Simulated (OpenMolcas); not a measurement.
# Au²⁺ among point charges: CASSCF and CASPT2 levels and susceptibility

How does a field of 2 point charges split the states of Au²⁺, and what χT follows?

Method: state-averaged CASSCF and CASPT2, spin-orbit coupling by RASSI with atomic mean-field integrals. Code: OpenMolcas 26.06.

### Step 1. What is computed

```
Species                           : Au²⁺ (gold, Z = 79, 77 electrons)
Basis                             : ANO-RCC-VDZP [7s6p4d2f], 59 functions
Scalar Hamiltonian                : DKH2, point nucleus
Inactive shells                   : 1s 2s 2p 3s 3p 3d 4s 4p 4d 4f 5s 5p
Active space                      : 9 electrons in 5 orbitals (5d)
Some configurations of this space : 5d⁹
Orbitals                          : optimised for each spin and parity, averaged over all roots
```

The outer shells:

5d9
```
5d [↑↓][↑↓][↑↓][↑↓][↑ ]
```

The ion sits among 2 point charges of -1.3 e arranged as a linear pair (D∞h), 1.8 Å from the ion.

The work runs as a chain of OpenMolcas steps in one folder; each step below is one input file. Labels, J, g values, rates, χT and fits are worked out afterwards by a script from the matrices that RASSI stores. The input lists half of the charges; inversion (Group=XYZ) makes the rest.

### Step 2. One- and two-electron integrals

The input, a.inp:

```
&GATEWAY
Coord
1

Au 0.0 0.0 0.0
Basis=ANO-RCC-VDZP
Group=XYZ
NoMove
AngMom=0.0 0.0 0.0
AMFI
XField
1 Angstrom 0
0.000000 0.000000 1.800000 -1.300000
&SEWARD
```

Started as:

```console
$ OMP_NUM_THREADS=1 MOLCAS_MEM=1689 MOLCAS_PROJECT=a pymolcas a.inp > a.log
```

Standard output:

```text
Basis set label: AU.ANO-RCC...7S6P4D2F.

      Electronic valence basis set:
      ------------------
      Associated Effective Charge  79.000000 au
      Associated Actual Charge     79.000000 au
      Nuclear Model: Point charge

      Shell  nPrim  nBasis  Cartesian Spherical Contaminant
         s      24       7        X
         p      21       6        X
         d      15       4                 X
         f      11       2                 X
                  Relativistic Douglas-Kroll-Hess integrals:
                    - DKH order of Hamiltonian: 2
                    - DKH order of Properties : 0
                  Atomic mean-field integrals
```

### Step 3. Reference wave functions, doublets of even parity, 5 roots

The input, a.inp:

```
&RASSCF
FileOrb=start.orb
Symmetry=1
Spin=2
nActEl=9 0 0
Inactive=15 19
Ras2=5 0
CIRoot=5 5 1
SDav=5
CIMx=300
Iter=120 100
PrWF=0.3
OrbListing=Nothing
MaxOrb=0
>>> COPY $Project.JobIph JOB001
```

Started as:

```console
$ OMP_NUM_THREADS=1 MOLCAS_MEM=1689 MOLCAS_PROJECT=a pymolcas a.inp > a.log
```

start.orb holds the contracted functions of the basis, ordered by shell, or the orbitals of the step before.

Standard output:

```text
Wave function specifications:
      -----------------------------

      Number of closed shell electrons          68
      Number of electrons in active shells       9
      Max number of holes in RAS1 space          0
      Max nr of electrons in RAS3 space          0
      Number of inactive orbitals               34
      Number of active orbitals                  5
      Number of secondary orbitals              20
      Spin quantum number                      0.5
      State symmetry                             1
Orbital specifications:
      -----------------------

      Symmetry species                           1   2
                                                ag  au
      Frozen orbitals                            0   0
      Inactive orbitals                         15  19
      Active orbitals                            5   0
      RAS1 orbitals                              0   0
      RAS2 orbitals                              5   0
      RAS3 orbitals                              0   0
      Secondary orbitals                         7  13
      Deleted orbitals                           0   0
      Number of basis functions                 27  32
      Number of CSFs                             5
      Number of root(s) required                 5
      Iter CI   SX   CI       RASSCF       Energy    max ROT     max BLB   max BLB  Level Ln srch  Step   QN
          iter iter root      energy       change     param      element    value   shift minimum  type update
 Nr of preliminary CI iterations:   1
      Total energies have been shifted. Add               -18000.00 au
        1   1    7    0  -994.10220164    0.00E+00  -1.15E-01*  18  25 1  3.67E-01*  0.00   0.00    SX    NO
        2   1    7    0  -994.20291482   -1.01E-01*  1.14E-01*  16  23 1 -1.03E-01*  0.02   0.00    SX    NO
        3   1    7    0  -994.22927510   -2.64E-02*  3.40E-02   17  24 1  7.13E-02*  0.00   0.00    SX    NO
        4   1    7    0  -994.23828997   -9.01E-03*  4.35E-02   18  25 1 -3.88E-02*  0.00   0.00    SX    NO
        5   1    6    0  -994.24155562   -3.27E-03*  9.22E-03   19  26 1  3.10E-02*  0.00   0.70    QN   YES
        6   1    6    0  -994.24326467   -1.71E-03*  1.54E-02   18  21 1  9.11E-03*  0.00   1.34    QN   YES
        7   1    5    0  -994.24357527   -3.11E-04* -6.72E-03   18  21 1  3.34E-03*  0.00   1.29    QN   YES
        8   1    5    0  -994.24360524   -3.00E-05* -6.40E-04   18  25 1 -6.17E-04*  0.00   1.10    QN   YES
        9   1    4    0  -994.24360577   -5.31E-07*  2.26E-05   18  25 1 -8.28E-05   0.00   1.07    QN   YES
       10   1    3    0  -994.24360578   -4.86E-09  -3.67E-06   18  25 1 -8.20E-06   0.00   1.06    QN   YES
      Convergence after 10 iterations
       11   1    3    0  -994.24360578   -1.09E-10  -3.67E-06   18  25 1 -9.19E-07   0.00   1.06    QN   YES
      Natural orbitals and occupation numbers for root  1
      sym 1:   2.000000   1.000000   2.000000   2.000000   2.000000
      Natural orbitals and occupation numbers for root  2
      sym 1:   2.000000   1.000000   2.000000   2.000000   2.000000
      Natural orbitals and occupation numbers for root  3
      sym 1:   2.000000   2.000000   2.000000   1.000000   2.000000
::    RASSCF root number  1 Total energy: -18994.27391470
::    RASSCF root number  2 Total energy: -18994.25510726
::    RASSCF root number  3 Total energy: -18994.25510726
::    RASSCF root number  4 Total energy: -18994.21694984
::    RASSCF root number  5 Total energy: -18994.21694984
```

### Step 4. State interaction with spin-orbit coupling

The input, a.inp:

```
&RASSI
NrOfJobIphs=1 5
1 2 3 4 5
IphNames
JOB001
EJob
SpinOrbit
DIPRint=1.0
SOCoupling=1000.0
Subsets=2
Property=9
'ANGMOM' 1 'ANGMOM' 2 'ANGMOM' 3 'MLTPL  1' 1 'MLTPL  1' 2 'MLTPL  1' 3
'AMFI' 1 'AMFI' 2 'AMFI' 3
SOProperty=3
'ANGMOM' 1 'ANGMOM' 2 'ANGMOM' 3
```

Started as:

```console
$ OMP_NUM_THREADS=1 MOLCAS_MEM=1689 MOLCAS_PROJECT=a pymolcas a.inp > a.log
```

Standard output:

```text
SPIN-FREE ENERGIES:
  (Shifted by EMIN (a.u.) =     -18994.2739147038)

 SF State       Relative EMIN(au)   Rel lowest level(eV)    D:o, cm**(-1)      L_eff

     1             0.0000000000        0.0000000000              0.0000         1.9
     2             0.0188074443        0.5117766302           4127.7569         1.9
     3             0.0188074443        0.5117766302           4127.7569         1.9
     4             0.0569648663        1.5500929797          12502.3430         2.0
     5             0.0569648663        1.5500929797          12502.3430         2.0
     Dipole printing threshold changed to   1.00000000E+00
Eigenvalues of complex Hamiltonian:
   -----------------------------------
  (Shifted by EMIN (a.u.) =     -18994.2739147038)

 SO State       Relative EMIN(au)   Rel lowest level(eV)    D:o, cm**(-1)     J-value

     1            -0.0171182504        0.0000000000              0.0000         2.3
     2            -0.0171182504        0.0000000000              0.0000         2.3
     3            -0.0008869655        0.4416757639           3562.3553         2.0
     4            -0.0008869655        0.4416757639           3562.3553         2.0
     5             0.0334720679        1.3766326909          11103.2915         1.2
     6             0.0334720679        1.3766326909          11103.2915         1.2
     7             0.0484093852        1.7830978026          14381.6537         1.4
     8             0.0484093852        1.7830978026          14381.6537         1.4
     9             0.0876683839        2.8513895806          22998.0079         0.9
    10             0.0876683839        2.8513895806          22998.0079         0.9
Weights of the five most important spin-orbit-free states for each spin-orbit state.

 SO State  Total energy (au)           Spin-free states, spin, and weights
 -------------------------------------------------------------------------------------------------------
    1        -0.017118       1 0.5  0.7388    2 0.5  0.1306    3 0.5  0.1306    5 0.5  0.0000    4 0.5  0.0000
    2        -0.017118       1 0.5  0.7388    2 0.5  0.1306    3 0.5  0.1306    5 0.5  0.0000    4 0.5  0.0000
    3        -0.000887       3 0.5  0.4593    2 0.5  0.4593    4 0.5  0.0407    5 0.5  0.0407    1 0.5  0.0000
    4        -0.000887       3 0.5  0.4593    2 0.5  0.4593    5 0.5  0.0407    4 0.5  0.0407    1 0.5  0.0000
    5         0.033472       4 0.5  0.5000    5 0.5  0.5000    3 0.5  0.0000    2 0.5  0.0000    1 0.5  0.0000
    6         0.033472       5 0.5  0.5000    4 0.5  0.5000    2 0.5  0.0000    3 0.5  0.0000    1 0.5  0.0000
    7         0.048409       2 0.5  0.3694    3 0.5  0.3694    1 0.5  0.2612    5 0.5  0.0000    4 0.5  0.0000
    8         0.048409       2 0.5  0.3694    3 0.5  0.3694    1 0.5  0.2612    5 0.5  0.0000    4 0.5  0.0000
    9         0.087668       4 0.5  0.4593    5 0.5  0.4593    3 0.5  0.0407    2 0.5  0.0407    1 0.5  0.0000
   10         0.087668       4 0.5  0.4593    5 0.5  0.4593    3 0.5  0.0407    2 0.5  0.0407    1 0.5  0.0000
 -------------------------------------------------------------------------------------------------------
```

These steps took 1.8 s in all on 1 thread of Arm Neoverse V1, shared host.

States without spin-orbit coupling:

```
 state  degeneracy  E (cm-1)  free-ion L (%)
2Sigma           1         0         D (100)
   2Pi           2      4128         D (100)
2Delta           2     12502         D (100)
```

With spin-orbit coupling:

```json
{"E (cm-1)": "0.0", "Degeneracy": "2", "2S+1": "2", "g": "1.48 3.50 3.50"}
{"E (cm-1)": "3562", "Degeneracy": "2", "2S+1": "2", "g": "0.00 0.00 3.84"}
{"E (cm-1)": "11103", "Degeneracy": "2", "2S+1": "2", "g": "0.00 0.00 6.00"}
{"E (cm-1)": "14382", "Degeneracy": "2", "2S+1": "2", "g": "0.52 1.50 1.50"}
{"E (cm-1)": "22998", "Degeneracy": "2", "2S+1": "2", "g": "0.00 0.00 2.16"}
```

Principal g values are given for doublets only; a zero marks a field direction without first-order Zeeman splitting.

Powder χT (cm³ K/mol): 0.83 at 2 K, 0.83 at 5 K, 0.84 at 10 K, 0.84 at 20 K, 0.85 at 50 K, 0.86 at 100 K, 0.87 at 150 K, 0.88 at 200 K, 0.90 at 250 K, 0.91 at 300 K.

### Step 5. CASPT2: IPEA 0.25, imaginary shift 0.1 (closed shells correlated: 5s 5p)

The input, a.inp:

```
>>> COPY JOB001 $Project.JobIph
&CASPT2
Multistate=5 1 2 3 4 5
NoMult
Frozen=14 16
IPEA=0.25
Imaginary=0.1
MaxIter=60
WThr=0.0 0.3 0.05
PrWF=0.5
NoMix
```

Started as:

```console
$ OMP_NUM_THREADS=1 MOLCAS_MEM=1689 MOLCAS_PROJECT=a pymolcas a.inp > a.log
```

Standard output:

```text
Orbital specifications:
      -----------------------

      Symmetry species                           1   2
                                                ag  au
      Frozen orbitals                           14  16
      Inactive orbitals                          1   3
      Active orbitals                            5   0
      Secondary orbitals                         7  13
      Deleted orbitals                           0   0
      Number of basis functions                 27  32
Type of calculation                        SS-CASPT2
      Fock operator                              state-specific
      IPEA shift                                 0.25
      Real shift                                 0.00
      Imaginary shift                            0.10
      The input orbitals will be transformed to quasi-canonical
Reference energy:      -18994.2739147038
      E2 (Non-variational):      -0.3078363489
      Shift correction:          -0.0002099299
      E2 (Variational):          -0.3080462788
      Total energy:          -18994.5819609826
      Residual norm:              0.0000002831
      Reference weight:           0.93194
      Contributions to the CASPT2 correlation energy
      Active & Virtual Only:         -0.1948500426
      One Inactive Excited:          -0.0864970141
      Two Inactive Excited:          -0.0264892923
Reference energy:      -18994.2551072595
      E2 (Non-variational):      -0.3146222977
      Shift correction:          -0.0002206276
      E2 (Variational):          -0.3148429254
      Total energy:          -18994.5699501848
      Residual norm:              0.0000001496
      Reference weight:           0.92907
      Contributions to the CASPT2 correlation energy
      Active & Virtual Only:         -0.1991942117
      One Inactive Excited:          -0.0885285002
      Two Inactive Excited:          -0.0268995858
::    CASPT2 Root  1     Total energy: -18994.58196098
::    CASPT2 Root  2     Total energy: -18994.56995018
::    CASPT2 Root  3     Total energy: -18994.56995018
::    CASPT2 Root  4     Total energy: -18994.52988195
::    CASPT2 Root  5     Total energy: -18994.52983553
```

Time for this run: 0.6 s (1 thread of Arm Neoverse V1, shared host).

SS-CASPT2: lowest energy less the reference's lowest, -0.3080 hartree; reference weights 0.929 to 0.932.

States without spin-orbit coupling:

```
 state  degeneracy  E (cm-1)  free-ion L (%)
2Sigma           1         0         D (100)
   2Pi           2      2636         D (100)
2Delta           2     11435         D (100)
```

With spin-orbit coupling:

| E (cm-1) | Degeneracy | 2S+1 | g |
| --- | --- | --- | --- |
| 0 | 2 | 2 | 1.39 3.51 3.51 |
| 2530 | 2 | 2 | 0.00 0.00 3.85 |
| 10460 | 2 | 2 | 0.00 0.00 6.00 |
| 13730 | 2 | 2 | 0.61 1.51 1.51 |
| 22320 | 2 | 2 | 0.00 0.00 2.15 |

Powder χT (cm³ K/mol): 0.83 at 2 K, 0.83 at 5 K, 0.83 at 10 K, 0.84 at 20 K, 0.85 at 50 K, 0.87 at 100 K, 0.88 at 150 K, 0.90 at 200 K, 0.92 at 250 K, 0.94 at 300 K.

### Step 6. The methods side by side

A. CASSCF
B. SS-CASPT2, IPEA 0.25, imaginary shift 0.1 (closed shells correlated: 5s 5p)

```
method  ground state  first state of that spin (cm-1)  first gap with spin-orbit (cm-1)  χT at 300 K
     A        2Sigma                         2Pi 4128                            3562.4         0.91
     B        2Sigma                         2Pi 2636                            2525.6         0.94
```

### Step 7. What came out

| quantity | value |
| --- | --- |
| method | SS-CASPT2, IPEA 0.25, imaginary shift 0.1 (closed shells correlated: 5s 5p) |
| spin-free ground state | 2Sigma, 1-fold in its orbital part |
| first state of the same spin within the active space | 2Pi at 2640 cm⁻¹ |
| lowest level | 2-fold, g = 1.39, 3.51, 3.51 |
| next level | 2525.6 cm⁻¹ |
| χT at 300 K | 0.94 cm³ K/mol |
| effective moment at 300 K | 2.74 μB |

Cost by method:

```
                                              method  time of its own steps  time with the reference
                                           A. CASSCF                  1.8 s                    1.8 s
B. SS-CASPT2, IPEA 0.25, imaginary shift 0.1, +5s 5p                  0.6 s                    2.4 s
```

Times are of one thread on a shared host.

**Reading.** The spin-free ground state (2Sigma) comes to 100 % from free-ion D terms and keeps the highest spin of the shell. χT at 300 K is 0.94, against 0.38 cm³ K/mol for the spin alone, so orbital moment adds to it. CASPT2 does not keep the components of a term degenerate, and the means are used. The field of point charges can differ much from that of real complexes. This is an electrostatic model: the charges have no orbitals.
